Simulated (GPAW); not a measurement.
# Mg3GaO4 (Pm-3m) in GPAW: settings compared

Aim: see how the results for Mg3GaO4 move with the level of theory and the settings. Levels: PBEsol, PBEsol+D3, PBEsol+D3(BJ), PBEsol+D3(BJ)+ATM, PBEsol+D4. Tasks: relaxation of cell and atoms.

Program: GPAW 26.7.0. These are calculated values, not measurements. Logs are shortened: lines on timing, memory, paths and dates and some standing lists are left out, and cuts for length are marked. The log counts tension as positive stress, the text compression.

## 1. The structure

Symmetry: Pm-3m, No. 221, cubic system. Conventional cell: a = 4.363 Å, b = 4.363 Å, c = 4.363 Å, α = 90.00°, β = 90.00°, γ = 90.00°. Around Ga (site symmetry m-3m) lie 6 O at 2.18 Å. Around Mg (site symmetry 4/mmm) lie 6 O at 2.18 Å. O (site symmetry 4/mmm) is surrounded by 2 Ga at 2.18 Å and 4 Mg at 2.18 Å. O (site symmetry m-3m) has 6 Mg at 2.18 Å as nearest neighbours.

The cell comes from a database or a generator and needn't be the stable form of this composition.

## 2. Relaxation of cell and atoms, PBEsol

Input file run.py:

```python
from ase import Atoms
from ase.filters import FrechetCellFilter
from ase.io import write
from ase.optimize import BFGS
from gpaw import GPAW, PW, setup_paths

setup_paths.insert(0, '.')

atoms = Atoms(['Ga', 'Mg', 'Mg', 'Mg', 'O', 'O', 'O', 'O'],
              cell=[[4.363491, 0.0, 0.0],
                    [0.0, 4.363491, 0.0],
                    [0.0, 0.0, 4.363491]],
              scaled_positions=[[0.0, 0.0, 0.0],
                                [0.5, 0.5, 0.0],
                                [0.5, 0.0, 0.5],
                                [0.0, 0.5, 0.5],
                                [0.0, 0.5, 0.0],
                                [0.0, 0.0, 0.5],
                                [0.5, 0.5, 0.5],
                                [0.5, 0.0, 0.0]],
              pbc=True)

calc = GPAW(mode=PW(800),
            xc='PBEsol',
            kpts={'size': (5, 5, 5), 'gamma': True},
            occupations={'name': 'fermi-dirac', 'width': 0.05},
            nbands=48,
            convergence={'density': 1e-05, 'forces': 0.0001},
            maxiter=150,
            txt='gpaw.txt')
atoms.calc = calc
opt = BFGS(FrechetCellFilter(atoms), trajectory='relax.traj', logfile='-')
done = opt.run(fmax=0.02, steps=60)
calc.write('gs.gpw')
write('result.traj', atoms)
print('Converged:', done)
print('Cell:', atoms.cell.cellpar().round(4))
print('Volume:', round(atoms.get_volume(), 4))
print(atoms.get_scaled_positions().round(5))
```

Potentials or basis: PAW data sets generated in the run's folder for this functional, pw.

Started as:

```
$ gpaw-setup -f PBEsol Ga Mg O
$ OMP_NUM_THREADS=1 python run.py
```

gpaw.txt:

```text
__  _  _
 | _ |_)|_||  |
 |__||  | ||/\| - 26.7.0

Input parameters:
  mode=PW(ecut=800.0),
  convergence={'density': 1e-05, 'forces': 0.0001},
  kpts=MonkhorstPack(size=(5, 5, 5), gamma=True),
  maxiter=150,
  nbands=48,
  occupations=Occupations(name='fermi-dirac', width=0.05),
  xc=XC(name='PBEsol')

Diagonalizing LCAO Hamiltonian
Converting LCAO to pw mode
    .----------.
   /|          |
  / |          |
 *  |          |
 |Mg|   O      |
 |  .----------.
 O /  Mg      /
 |/     Mg   /
 Ga---O-----*

Atoms  # Å, Bohr magnetons
|   | symbol |        x |        y |        z |    initial magnetic moments |
|---|--------|----------|----------|----------|-----------------------------|
| 0 |     Ga | 0.000000 | 0.000000 | 0.000000 | ( 0.0000,  0.0000,  0.0000) |
| 1 |     Mg | 2.181745 | 2.181745 | 0.000000 | ( 0.0000,  0.0000,  0.0000) |
| 2 |     Mg | 2.181745 | 0.000000 | 2.181745 | ( 0.0000,  0.0000,  0.0000) |
| 3 |     Mg | 0.000000 | 2.181745 | 2.181745 | ( 0.0000,  0.0000,  0.0000) |
| 4 |      O | 0.000000 | 2.181745 | 0.000000 | ( 0.0000,  0.0000,  0.0000) |
| 5 |      O | 0.000000 | 0.000000 | 2.181745 | ( 0.0000,  0.0000,  0.0000) |
| 6 |      O | 2.181745 | 2.181745 | 2.181745 | ( 0.0000,  0.0000,  0.0000) |
| 7 |      O | 2.181745 | 0.000000 | 0.000000 | ( 0.0000,  0.0000,  0.0000) |

Unit cell  # Å
| periodic |        x |        y |        z |  lengths |    angles |
|----------|----------|----------|----------|----------|-----------|
|      yes | 4.363491 | 0.000000 | 0.000000 | 4.363491 | 90.000000 |
|      yes | 0.000000 | 4.363491 | 0.000000 | 4.363491 | 90.000000 |
|      yes | 0.000000 | 0.000000 | 4.363491 | 4.363491 | 90.000000 |

Number of symmetries: 48
Symmetry operations  # r_c * U_cc + t_c -> r_c
|    | kind |            matrix            |
|----|------|------------------------------|
|  0 |  E   |  1, 0, 0,  0, 1, 0,  0, 0, 1 |
|  1 |  σ   |  1, 0, 0,  0, 1, 0,  0, 0,-1 |
|  2 |  σ   |  1, 0, 0,  0, 0, 1,  0, 1, 0 |
|  3 |  C4  |  1, 0, 0,  0, 0, 1,  0,-1, 0 |
|  4 |  C4  |  1, 0, 0,  0, 0,-1,  0, 1, 0 |
|  5 |  σ   |  1, 0, 0,  0, 0,-1,  0,-1, 0 |
|  6 |  σ   |  1, 0, 0,  0,-1, 0,  0, 0, 1 |
|  7 |  C2  |  1, 0, 0,  0,-1, 0,  0, 0,-1 |
|  8 |  σ   |  0, 1, 0,  1, 0, 0,  0, 0, 1 |
|  9 |  C2  |  0, 1, 0,  1, 0, 0,  0, 0,-1 |
| 10 |  C3  |  0, 1, 0,  0, 0, 1,  1, 0, 0 |
| 11 |  S6  |  0, 1, 0,  0, 0, 1, -1, 0, 0 |
| 12 |  S6  |  0, 1, 0,  0, 0,-1,  1, 0, 0 |
| 13 |  C3  |  0, 1, 0,  0, 0,-1, -1, 0, 0 |
| 14 |  C4  |  0, 1, 0, -1, 0, 0,  0, 0, 1 |
| 15 |  S4  |  0, 1, 0, -1, 0, 0,  0, 0,-1 |
| 16 |  C3  |  0, 0, 1,  1, 0, 0,  0, 1, 0 |
| 17 |  S6  |  0, 0, 1,  1, 0, 0,  0,-1, 0 |
| 18 |  σ   |  0, 0, 1,  0, 1, 0,  1, 0, 0 |
| 19 |  C4  |  0, 0, 1,  0, 1, 0, -1, 0, 0 |
| 20 |  C2  |  0, 0, 1,  0,-1, 0,  1, 0, 0 |
| 21 |  S4  |  0, 0, 1,  0,-1, 0, -1, 0, 0 |
[... 248 lines left out ...]
Forces  # eV/Ang
|        x |        y |        z |
|----------|----------|----------|
| -0.00000 | -0.00000 | -0.00000 |  # Ga   0
| -0.00000 | -0.00000 |  0.00000 |  # Mg   1
| -0.00000 |  0.00000 | -0.00000 |  # Mg   2
|  0.00000 | -0.00000 | -0.00000 |  # Mg   3
| -0.00000 | -0.00000 |  0.00000 |  # O    4
| -0.00000 | -0.00000 | -0.00000 |  # O    5
|  0.00000 |  0.00000 |  0.00000 |  # O    6
| -0.00000 |  0.00000 |  0.00000 |  # O    7

Interpolating wave functions to new cell

         Mg   O
       O    Mg

         O    Mg
       Ga   O

Atoms  # Å, Bohr magnetons
|   | symbol |         x |         y |         z |    initial magnetic moments |
|---|--------|-----------|-----------|-----------|-----------------------------|
| 0 |     Ga | -0.000000 | -0.000000 | -0.000000 | ( 0.0000,  0.0000,  0.0000) |
| 1 |     Mg |  2.180701 |  2.180701 |  0.000000 | ( 0.0000,  0.0000,  0.0000) |
| 2 |     Mg |  2.180701 | -0.000000 |  2.180701 | ( 0.0000,  0.0000,  0.0000) |
| 3 |     Mg | -0.000000 |  2.180701 |  2.180701 | ( 0.0000,  0.0000,  0.0000) |
| 4 |      O | -0.000000 |  2.180701 |  0.000000 | ( 0.0000,  0.0000,  0.0000) |
| 5 |      O | -0.000000 | -0.000000 |  2.180701 | ( 0.0000,  0.0000,  0.0000) |
| 6 |      O |  2.180701 |  2.180701 |  2.180701 | ( 0.0000,  0.0000,  0.0000) |
| 7 |      O |  2.180701 | -0.000000 |  0.000000 | ( 0.0000,  0.0000,  0.0000) |

Unit cell  # Å
| periodic |         x |         y |        z |  lengths |    angles |
|----------|-----------|-----------|----------|----------|-----------|
|      yes |  4.361403 | -0.000000 | 0.000000 | 4.361403 | 90.000000 |
|      yes | -0.000000 |  4.361403 | 0.000000 | 4.361403 | 90.000000 |
|      yes |  0.000000 |  0.000000 | 4.361403 | 4.361403 | 90.000000 |

Number of symmetries: 48
Symmetry operations  # r_c * U_cc + t_c -> r_c
|    | kind |            matrix            |
|----|------|------------------------------|
|  0 |  E   |  1, 0, 0,  0, 1, 0,  0, 0, 1 |
|  1 |  σ   |  1, 0, 0,  0, 1, 0,  0, 0,-1 |
|  2 |  σ   |  1, 0, 0,  0, 0, 1,  0, 1, 0 |
|  3 |  C4  |  1, 0, 0,  0, 0, 1,  0,-1, 0 |
|  4 |  C4  |  1, 0, 0,  0, 0,-1,  0, 1, 0 |
|  5 |  σ   |  1, 0, 0,  0, 0,-1,  0,-1, 0 |
|  6 |  σ   |  1, 0, 0,  0,-1, 0,  0, 0, 1 |
|  7 |  C2  |  1, 0, 0,  0,-1, 0,  0, 0,-1 |
|  8 |  σ   |  0, 1, 0,  1, 0, 0,  0, 0, 1 |
|  9 |  C2  |  0, 1, 0,  1, 0, 0,  0, 0,-1 |
| 10 |  C3  |  0, 1, 0,  0, 0, 1,  1, 0, 0 |
| 11 |  S6  |  0, 1, 0,  0, 0, 1, -1, 0, 0 |
| 12 |  S6  |  0, 1, 0,  0, 0,-1,  1, 0, 0 |
| 13 |  C3  |  0, 1, 0,  0, 0,-1, -1, 0, 0 |
| 14 |  C4  |  0, 1, 0, -1, 0, 0,  0, 0, 1 |
| 15 |  S4  |  0, 1, 0, -1, 0, 0,  0, 0,-1 |
| 16 |  C3  |  0, 0, 1,  1, 0, 0,  0, 1, 0 |
| 17 |  S6  |  0, 0, 1,  1, 0, 0,  0,-1, 0 |
| 18 |  σ   |  0, 0, 1,  0, 1, 0,  1, 0, 0 |
| 19 |  C4  |  0, 0, 1,  0, 1, 0, -1, 0, 0 |
| 20 |  C2  |  0, 0, 1,  0,-1, 0,  1, 0, 0 |
| 21 |  S4  |  0, 0, 1,  0,-1, 0, -1, 0, 0 |
[... 235 lines left out ...]
No gap
No difference between direct/indirect transitions

Stress tensor  # eV/Ang^3
|        x |        y |        z |
|----------|----------|----------|
| 0.024551 | 0.000000 | 0.000000 |
| 0.000000 | 0.024551 | 0.000000 |
| 0.000000 | 0.000000 | 0.024551 |

Forces  # eV/Ang
|        x |        y |       z |
|----------|----------|---------|
|  0.00000 |  0.00000 | 0.00000 |  # Ga   0
|  0.00000 | -0.00000 | 0.00000 |  # Mg   1
|  0.00000 |  0.00000 | 0.00000 |  # Mg   2
|  0.00000 |  0.00000 | 0.00000 |  # Mg   3
| -0.00000 |  0.00000 | 0.00000 |  # O    4
| -0.00000 |  0.00000 | 0.00000 |  # O    5
|  0.00000 |  0.00000 | 0.00000 |  # O    6
|  0.00000 | -0.00000 | 0.00000 |  # O    7

Interpolating wave functions to new cell

         Mg   O
       O    Mg

         O    Mg
       Ga   O

Atoms  # Å, Bohr magnetons
|   | symbol |         x |         y |         z |    initial magnetic moments |
|---|--------|-----------|-----------|-----------|-----------------------------|
| 0 |     Ga | -0.000000 |  0.000000 | -0.000000 | ( 0.0000,  0.0000,  0.0000) |
| 1 |     Mg |  2.161062 |  2.161062 |  0.000000 | ( 0.0000,  0.0000,  0.0000) |
| 2 |     Mg |  2.161062 | -0.000000 |  2.161062 | ( 0.0000,  0.0000,  0.0000) |
| 3 |     Mg | -0.000000 |  2.161062 |  2.161062 | ( 0.0000,  0.0000,  0.0000) |
| 4 |      O | -0.000000 |  2.161062 |  0.000000 | ( 0.0000,  0.0000,  0.0000) |
| 5 |      O | -0.000000 |  0.000000 |  2.161062 | ( 0.0000,  0.0000,  0.0000) |
| 6 |      O |  2.161062 |  2.161062 |  2.161062 | ( 0.0000,  0.0000,  0.0000) |
| 7 |      O |  2.161062 | -0.000000 | -0.000000 | ( 0.0000,  0.0000,  0.0000) |

Unit cell  # Å
| periodic |         x |         y |         z |  lengths |    angles |
|----------|-----------|-----------|-----------|----------|-----------|
|      yes |  4.322124 | -0.000000 | -0.000000 | 4.322124 | 90.000000 |
|      yes | -0.000000 |  4.322124 |  0.000000 | 4.322124 | 90.000000 |
|      yes |  0.000000 | -0.000000 |  4.322124 | 4.322124 | 90.000000 |

Number of symmetries: 48
Symmetry operations  # r_c * U_cc + t_c -> r_c
|    | kind |            matrix            |
|----|------|------------------------------|
|  0 |  E   |  1, 0, 0,  0, 1, 0,  0, 0, 1 |
|  1 |  σ   |  1, 0, 0,  0, 1, 0,  0, 0,-1 |
|  2 |  σ   |  1, 0, 0,  0, 0, 1,  0, 1, 0 |
|  3 |  C4  |  1, 0, 0,  0, 0, 1,  0,-1, 0 |
|  4 |  C4  |  1, 0, 0,  0, 0,-1,  0, 1, 0 |
|  5 |  σ   |  1, 0, 0,  0, 0,-1,  0,-1, 0 |
|  6 |  σ   |  1, 0, 0,  0,-1, 0,  0, 0, 1 |
|  7 |  C2  |  1, 0, 0,  0,-1, 0,  0, 0,-1 |
|  8 |  σ   |  0, 1, 0,  1, 0, 0,  0, 0, 1 |
|  9 |  C2  |  0, 1, 0,  1, 0, 0,  0, 0,-1 |
| 10 |  C3  |  0, 1, 0,  0, 0, 1,  1, 0, 0 |
| 11 |  S6  |  0, 1, 0,  0, 0, 1, -1, 0, 0 |
| 12 |  S6  |  0, 1, 0,  0, 0,-1,  1, 0, 0 |
| 13 |  C3  |  0, 1, 0,  0, 0,-1, -1, 0, 0 |
| 14 |  C4  |  0, 1, 0, -1, 0, 0,  0, 0, 1 |
| 15 |  S4  |  0, 1, 0, -1, 0, 0,  0, 0,-1 |
| 16 |  C3  |  0, 0, 1,  1, 0, 0,  0, 1, 0 |
| 17 |  S6  |  0, 0, 1,  1, 0, 0,  0,-1, 0 |
| 18 |  σ   |  0, 0, 1,  0, 1, 0,  1, 0, 0 |
| 19 |  C4  |  0, 0, 1,  0, 1, 0, -1, 0, 0 |
| 20 |  C2  |  0, 0, 1,  0,-1, 0,  1, 0, 0 |
| 21 |  S4  |  0, 0, 1,  0,-1, 0, -1, 0, 0 |
[... 218 lines left out ...]
|         21 |         2.874 |     2.000 |
|         22 |         3.167 |     2.000 |
|         23 |         3.167 |     2.000 |
|         24 |         3.167 |     2.000 |
|         25 |         4.400 |     2.000 |
|         26 |         4.400 |     2.000 |
[... 8 lines left out ...]
|         35 |        15.947 |     0.000 |
|         36 |        15.947 |     0.000 |
|        ... |               |           |
|         47 |        23.158 |     0.000 |

No gap
No difference between direct/indirect transitions

Stress tensor  # eV/Ang^3
|         x |         y |         z |
|-----------|-----------|-----------|
| -0.000863 | -0.000000 |  0.000000 |
| -0.000000 | -0.000863 |  0.000000 |
|  0.000000 |  0.000000 | -0.000863 |

Forces  # eV/Ang
|        x |        y |        z |
|----------|----------|----------|
|  0.00000 | -0.00000 | -0.00000 |  # Ga   0
| -0.00000 |  0.00000 | -0.00000 |  # Mg   1
|  0.00000 | -0.00000 |  0.00000 |  # Mg   2
|  0.00000 | -0.00000 |  0.00000 |  # Mg   3
|  0.00000 |  0.00000 |  0.00000 |  # O    4
|  0.00000 |  0.00000 |  0.00000 |  # O    5
|  0.00000 | -0.00000 |  0.00000 |  # O    6
| -0.00000 |  0.00000 |  0.00000 |  # O    7

# Writing to gs.gpw (mode='')
```

Run time: 96 s. Hardware: 1 thread of Arm Neoverse V2, shared host; peak memory 0.28 GiB.

Results:

* Free energy: -48.8307 eV
* Relaxed volume: 10.09 Å³/atom
* Relaxed cell: a = 4.322 Å, b = 4.322 Å, c = 4.322 Å, α = 90.00°, β = 90.00°, γ = 90.00°
* Space group after relaxing (to 0.05 Å): Pm-3m (No. 221)
* Energy gained by relaxing: 3.5 meV/atom
* Ionic steps: 3
* Pressure after relaxing: 0.1 GPa
* Band gap on the k mesh: none (metal or under the smearing width)

Step by step:
| step | energy change (eV) | largest force (eV/Å) | pressure (GPa) | volume (Å³) |
| --- | --- | --- | --- | --- |
| 1 | 0.0000 | 0.0000 | -4.14 | 83.08 |
| 2 | -0.0029 | 0.0000 | -3.93 | 82.96 |
| 3 | -0.0280 | 0.0000 | 0.14 | 80.74 |

Final structure:
```
Ga Mg O
1.0
     4.32212    0.00000    0.00000
     0.00000    4.32212    0.00000
     0.00000    0.00000    4.32212
Ga Mg O
1 3 4
Direct
  0.00000 0.00000 0.00000
  0.50000 0.50000 0.00000
  0.50000 0.00000 0.50000
  0.00000 0.50000 0.50000
  0.00000 0.50000 0.00000
  0.00000 0.00000 0.50000
  0.50000 0.50000 0.50000
  0.50000 0.00000 0.00000
```

Levels at points of the mesh, in eV from the Fermi level:
| k point | band 25 | band 26 | band 27 | band 28 | band 29 | band 30 | band 31 | band 32 | band 33 | band 34 |
| --- | --- | --- | --- | --- | --- | --- | --- | --- | --- | --- |
| (0.00, 0.00, 0.00) | -5.93 | -4.70 | -4.70 | -4.70 | -3.69 | 1.00 | 4.52 | 4.52 | 4.52 | 4.53 |

Caveat: the data sets keep Ga 3d, Li 1s and Be 1s frozen, and some such compounds lay over 1.5 % in volume off other programs; the real-space grid changes only in steps as the cell moves; an odd number of electrons without spin polarisation forces a metal; a magnetic or distorted state may lie lower.

## 3. Relaxation of cell and atoms, PBEsol+D3

run.py, as its differences from that of step 2:

```diff
@@ -1,2 +1,3 @@
 from ase import Atoms
+from ase.calculators.mixing import SumCalculator
 from ase.filters import FrechetCellFilter
@@ -4,2 +5,3 @@
 from ase.optimize import BFGS
+from dftd3.ase import DFTD3
 from gpaw import GPAW, PW, setup_paths
@@ -30,3 +32,3 @@
             txt='gpaw.txt')
-atoms.calc = calc
+atoms.calc = SumCalculator([calc, DFTD3(method='pbesol', damping='d3zero')])
 opt = BFGS(FrechetCellFilter(atoms), trajectory='relax.traj', logfile='-')
```

Potentials or basis: PAW data sets generated in the run's folder for this functional, pw.

Started as:

```
$ gpaw-setup -f PBEsol Ga Mg O
$ OMP_NUM_THREADS=1 python run.py
```

gpaw.txt:

```text
__  _  _
 | _ |_)|_||  |
 |__||  | ||/\| - 26.7.0

Input parameters:
  mode=PW(ecut=800.0),
  convergence={'density': 1e-05, 'forces': 0.0001},
  kpts=MonkhorstPack(size=(5, 5, 5), gamma=True),
  maxiter=150,
  nbands=48,
  occupations=Occupations(name='fermi-dirac', width=0.05),
  xc=XC(name='PBEsol')

Diagonalizing LCAO Hamiltonian
Converting LCAO to pw mode
    .----------.
   /|          |
  / |          |
 *  |          |
 |Mg|   O      |
 |  .----------.
 O /  Mg      /
 |/     Mg   /
 Ga---O-----*

Atoms  # Å, Bohr magnetons
|   | symbol |        x |        y |        z |    initial magnetic moments |
|---|--------|----------|----------|----------|-----------------------------|
| 0 |     Ga | 0.000000 | 0.000000 | 0.000000 | ( 0.0000,  0.0000,  0.0000) |
| 1 |     Mg | 2.181745 | 2.181745 | 0.000000 | ( 0.0000,  0.0000,  0.0000) |
| 2 |     Mg | 2.181745 | 0.000000 | 2.181745 | ( 0.0000,  0.0000,  0.0000) |
| 3 |     Mg | 0.000000 | 2.181745 | 2.181745 | ( 0.0000,  0.0000,  0.0000) |
| 4 |      O | 0.000000 | 2.181745 | 0.000000 | ( 0.0000,  0.0000,  0.0000) |
| 5 |      O | 0.000000 | 0.000000 | 2.181745 | ( 0.0000,  0.0000,  0.0000) |
| 6 |      O | 2.181745 | 2.181745 | 2.181745 | ( 0.0000,  0.0000,  0.0000) |
| 7 |      O | 2.181745 | 0.000000 | 0.000000 | ( 0.0000,  0.0000,  0.0000) |

Unit cell  # Å
| periodic |        x |        y |        z |  lengths |    angles |
|----------|----------|----------|----------|----------|-----------|
|      yes | 4.363491 | 0.000000 | 0.000000 | 4.363491 | 90.000000 |
|      yes | 0.000000 | 4.363491 | 0.000000 | 4.363491 | 90.000000 |
|      yes | 0.000000 | 0.000000 | 4.363491 | 4.363491 | 90.000000 |

Number of symmetries: 48
Symmetry operations  # r_c * U_cc + t_c -> r_c
|    | kind |            matrix            |
|----|------|------------------------------|
|  0 |  E   |  1, 0, 0,  0, 1, 0,  0, 0, 1 |
|  1 |  σ   |  1, 0, 0,  0, 1, 0,  0, 0,-1 |
|  2 |  σ   |  1, 0, 0,  0, 0, 1,  0, 1, 0 |
|  3 |  C4  |  1, 0, 0,  0, 0, 1,  0,-1, 0 |
|  4 |  C4  |  1, 0, 0,  0, 0,-1,  0, 1, 0 |
|  5 |  σ   |  1, 0, 0,  0, 0,-1,  0,-1, 0 |
|  6 |  σ   |  1, 0, 0,  0,-1, 0,  0, 0, 1 |
|  7 |  C2  |  1, 0, 0,  0,-1, 0,  0, 0,-1 |
|  8 |  σ   |  0, 1, 0,  1, 0, 0,  0, 0, 1 |
|  9 |  C2  |  0, 1, 0,  1, 0, 0,  0, 0,-1 |
| 10 |  C3  |  0, 1, 0,  0, 0, 1,  1, 0, 0 |
| 11 |  S6  |  0, 1, 0,  0, 0, 1, -1, 0, 0 |
| 12 |  S6  |  0, 1, 0,  0, 0,-1,  1, 0, 0 |
| 13 |  C3  |  0, 1, 0,  0, 0,-1, -1, 0, 0 |
[... 864 lines left out ...]
|         35 |        16.290 |     0.000 |
|         36 |        16.290 |     0.000 |
|        ... |               |           |
|         47 |        23.458 |     0.000 |

No gap
No difference between direct/indirect transitions

Stress tensor  # eV/Ang^3
|         x |         y |         z |
|-----------|-----------|-----------|
| -0.019377 |  0.000000 |  0.000000 |
|  0.000000 | -0.019377 |  0.000000 |
|  0.000000 |  0.000000 | -0.019377 |

Forces  # eV/Ang
|        x |        y |        z |
|----------|----------|----------|
|  0.00000 | -0.00000 |  0.00000 |  # Ga   0
| -0.00000 |  0.00000 | -0.00000 |  # Mg   1
| -0.00000 | -0.00000 |  0.00000 |  # Mg   2
|  0.00000 |  0.00000 | -0.00000 |  # Mg   3
|  0.00000 | -0.00000 |  0.00000 |  # O    4
|  0.00000 |  0.00000 |  0.00000 |  # O    5
|  0.00000 |  0.00000 |  0.00000 |  # O    6
| -0.00000 |  0.00000 |  0.00000 |  # O    7
[... 284 lines left out ...]
|         35 |        16.238 |     0.000 |
|         36 |        16.238 |     0.000 |
|        ... |               |           |
|         47 |        23.413 |     0.000 |

No gap
No difference between direct/indirect transitions

Stress tensor  # eV/Ang^3
|         x |         y |         z |
|-----------|-----------|-----------|
| -0.016505 | -0.000000 |  0.000000 |
| -0.000000 | -0.016505 |  0.000000 |
|  0.000000 |  0.000000 | -0.016505 |

Forces  # eV/Ang
|        x |        y |        z |
|----------|----------|----------|
| -0.00000 |  0.00000 | -0.00000 |  # Ga   0
|  0.00000 |  0.00000 |  0.00000 |  # Mg   1
|  0.00000 |  0.00000 |  0.00000 |  # Mg   2
| -0.00000 |  0.00000 |  0.00000 |  # Mg   3
|  0.00000 | -0.00000 |  0.00000 |  # O    4
|  0.00000 |  0.00000 |  0.00000 |  # O    5
|  0.00000 |  0.00000 |  0.00000 |  # O    6
|  0.00000 |  0.00000 | -0.00000 |  # O    7

# Writing to gs.gpw (mode='')
```

Run time: 2.1 min. Hardware: 1 thread of Arm Neoverse V2, shared host; peak memory 0.28 GiB.

What came out:

| Property | Result |
| --- | --- |
| Free energy | -50.1252 eV |
| Relaxed volume | 9.94 Å³/atom |
| Relaxed cell | a = 4.300 Å, b = 4.300 Å, c = 4.300 Å, α = 90.00°, β = 90.00°, γ = 90.00° |
| Space group after relaxing (to 0.05 Å) | Pm-3m (No. 221) |
| Energy gained by relaxing | 9.0 meV/atom |
| Ionic steps | 4 |
| Pressure after relaxing | 0.0 GPa |
| Band gap on the k mesh | none (metal or under the smearing width) |
| Dispersion energy per atom | -0.163 eV |

Step by step:
| step | energy change (eV) | largest force (eV/Å) | pressure (GPa) | volume (Å³) |
| --- | --- | --- | --- | --- |
| 1 | 0.0000 | 0.0000 | -6.49 | 83.08 |
| 2 | -0.0072 | 0.0000 | -6.19 | 82.89 |
| 3 | -0.0717 | 0.0000 | 0.42 | 79.30 |
| 4 | -0.0722 | 0.0000 | -0.02 | 79.52 |

Final structure:
```yaml
crystal:
  lattice:
    - [4.30020, 0.00000, 0.00000]
    - [0.00000, 4.30020, 0.00000]
    - [0.00000, 0.00000, 4.30020]
  atoms:
    - { symbol: Ga, position: [0.00000, 0.00000, 0.00000] }
    - { symbol: Mg, position: [0.50000, 0.50000, 0.00000] }
    - { symbol: Mg, position: [0.50000, 0.00000, 0.50000] }
    - { symbol: Mg, position: [0.00000, 0.50000, 0.50000] }
    - { symbol: O, position: [0.00000, 0.50000, 0.00000] }
    - { symbol: O, position: [0.00000, 0.00000, 0.50000] }
    - { symbol: O, position: [0.50000, 0.50000, 0.50000] }
    - { symbol: O, position: [0.50000, 0.00000, 0.00000] }
```

Caveat: the data sets keep Ga 3d, Li 1s and Be 1s frozen, and some such compounds lay over 1.5 % in volume off other programs; the real-space grid changes only in steps as the cell moves; an odd number of electrons without spin polarisation forces a metal; a magnetic or distorted state may lie lower; pairwise dispersion overbinds metals, which lowers pressure and volume.

[end of part 1 of 2]
